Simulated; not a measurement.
# Ionisation of V³⁺: one atom, several choices of exchange strength α

How much does the choice of exchange strength α matter for taking an electron from V³⁺? Both V³⁺ ([Ar] 3d2) and V⁴⁺ ([Ar] 3d1) are run for each choice.

The numbers are computed with a radial shooting solver on a logarithmic mesh, Libxc functionals (scalar-relativistic Kohn-Sham, spin-polarised, spherical densities, point nucleus; open shells are filled with parallel spins first), except any that are marked as measured or tabulated.

## Step 1: Starting point

| Property | Result |
| --- | --- |
| element | vanadium (Z = 23) |
| charge | +3 |
| electrons | 20 |
| configuration | [Ar] 3d2 |
| ion | V⁴⁺, [Ar] 3d1 |
| choices | α = 0.575; α = 0.577; α = 0.583; α = 0.667; α = 0.761; α = 0.771; α = 0.873 |

The outer shells:

V³⁺
```
[Ar] core
3d [↑ ][↑ ][  ][  ][  ]
```

V⁴⁺
```
[Ar] core
3d [↑ ][  ][  ][  ][  ]
```

## Step 2: α = 0.575: V³⁺

Input:

```text
Z 23
configuration [Ar] 3d2
relativity scalar-relativistic
functional xalpha 0.575
spin polarised
nucleus point
c 137.035999084
```

## Step 3: α = 0.575: V⁴⁺

Changes since step 2:

```diff
@@ -1,3 +1,3 @@
 Z 23
-configuration [Ar] 3d2
+configuration [Ar] 3d1
 relativity scalar-relativistic
```

## Step 4: α = 0.577: V³⁺

Input:

```text
Z 23
configuration [Ar] 3d2
relativity scalar-relativistic
functional xalpha 0.577
spin polarised
nucleus point
c 137.035999084
```

## Step 5: α = 0.577: V⁴⁺

Changes since step 4:

```diff
@@ -1,3 +1,3 @@
 Z 23
-configuration [Ar] 3d2
+configuration [Ar] 3d1
 relativity scalar-relativistic
```

## Step 6: α = 0.583: V³⁺

Input:

```text
Z 23
configuration [Ar] 3d2
relativity scalar-relativistic
functional xalpha 0.583
spin polarised
nucleus point
c 137.035999084
```

## Step 7: α = 0.583: V⁴⁺

Changes since step 6:

```diff
@@ -1,3 +1,3 @@
 Z 23
-configuration [Ar] 3d2
+configuration [Ar] 3d1
 relativity scalar-relativistic
```

## Step 8: α = 0.667: V³⁺

Input:

```text
Z 23
configuration [Ar] 3d2
relativity scalar-relativistic
functional xalpha 0.667
spin polarised
nucleus point
c 137.035999084
```

## Step 9: α = 0.667: V⁴⁺

Changes since step 8:

```diff
@@ -1,3 +1,3 @@
 Z 23
-configuration [Ar] 3d2
+configuration [Ar] 3d1
 relativity scalar-relativistic
```

## Step 10: α = 0.761: V³⁺

Input:

```text
Z 23
configuration [Ar] 3d2
relativity scalar-relativistic
functional xalpha 0.761
spin polarised
nucleus point
c 137.035999084
```

## Step 11: α = 0.761: V⁴⁺

Changes since step 10:

```diff
@@ -1,3 +1,3 @@
 Z 23
-configuration [Ar] 3d2
+configuration [Ar] 3d1
 relativity scalar-relativistic
```

## Step 12: α = 0.771: V³⁺

Input:

```text
Z 23
configuration [Ar] 3d2
relativity scalar-relativistic
functional xalpha 0.771
spin polarised
nucleus point
c 137.035999084
```

## Step 13: α = 0.771: V⁴⁺

Changes since step 12:

```diff
@@ -1,3 +1,3 @@
 Z 23
-configuration [Ar] 3d2
+configuration [Ar] 3d1
 relativity scalar-relativistic
```

## Step 14: α = 0.873: V³⁺

Input:

```text
Z 23
configuration [Ar] 3d2
relativity scalar-relativistic
functional xalpha 0.873
spin polarised
nucleus point
c 137.035999084
```

## Step 15: α = 0.873: V⁴⁺

Changes since step 14:

```diff
@@ -1,3 +1,3 @@
 Z 23
-configuration [Ar] 3d2
+configuration [Ar] 3d1
 relativity scalar-relativistic
```

Before running it: what results should come out? Wanted: for each run, exchange strength α; E(V³⁺); Δ-SCF; −ε(HOMO); <r> HOMO; error.

As calculated:

| exchange strength α | E(V³⁺) (hartree) | Δ-SCF (eV) | −ε(HOMO) (eV) | <r> HOMO (bohr) | error (eV) |
| --- | --- | --- | --- | --- | --- |
| α = 0.575 | -937.90212 | 43.024 | 34.511 | 1.212 | -3.69 |
| α = 0.577 | -938.02306 | 43.073 | 34.556 | 1.212 | -3.64 |
| α = 0.583 | -938.38597 | 43.220 | 34.692 | 1.209 | -3.49 |
| α = 0.667 | -943.47951 | 45.306 | 36.632 | 1.180 | -1.40 |
| α = 0.761 | -949.20762 | 47.710 | 38.880 | 1.150 | +1.00 |
| α = 0.771 | -949.81874 | 47.970 | 39.124 | 1.147 | +1.26 |
| α = 0.873 | -956.07140 | 50.668 | 41.662 | 1.117 | +3.96 |

What this shows: The NIST Atomic Spectra Database lists 46.709 eV (measured). The smallest miss is that of α = 0.761 (+1.00 eV), the largest that of α = 0.873 (+3.96 eV). The ionisation energies span 7.64 eV, the total energies of V³⁺ 494 eV: most of the change in the total cancels in the difference. α = 2/3 is LDA exchange; there is no correlation term. The tabulated value is met near α = 0.72. Open shells are spherical and high-spin; term and fine-structure splittings are not resolved.

**Sources of the measured values.**

NIST Atomic Spectra Database reports: ionisation energy of V³⁺ 46.709 ± 0.005 eV.

Timing: 14 timed runs behind this needed 0.13 s of wall time each, on one thread (processor not recorded).
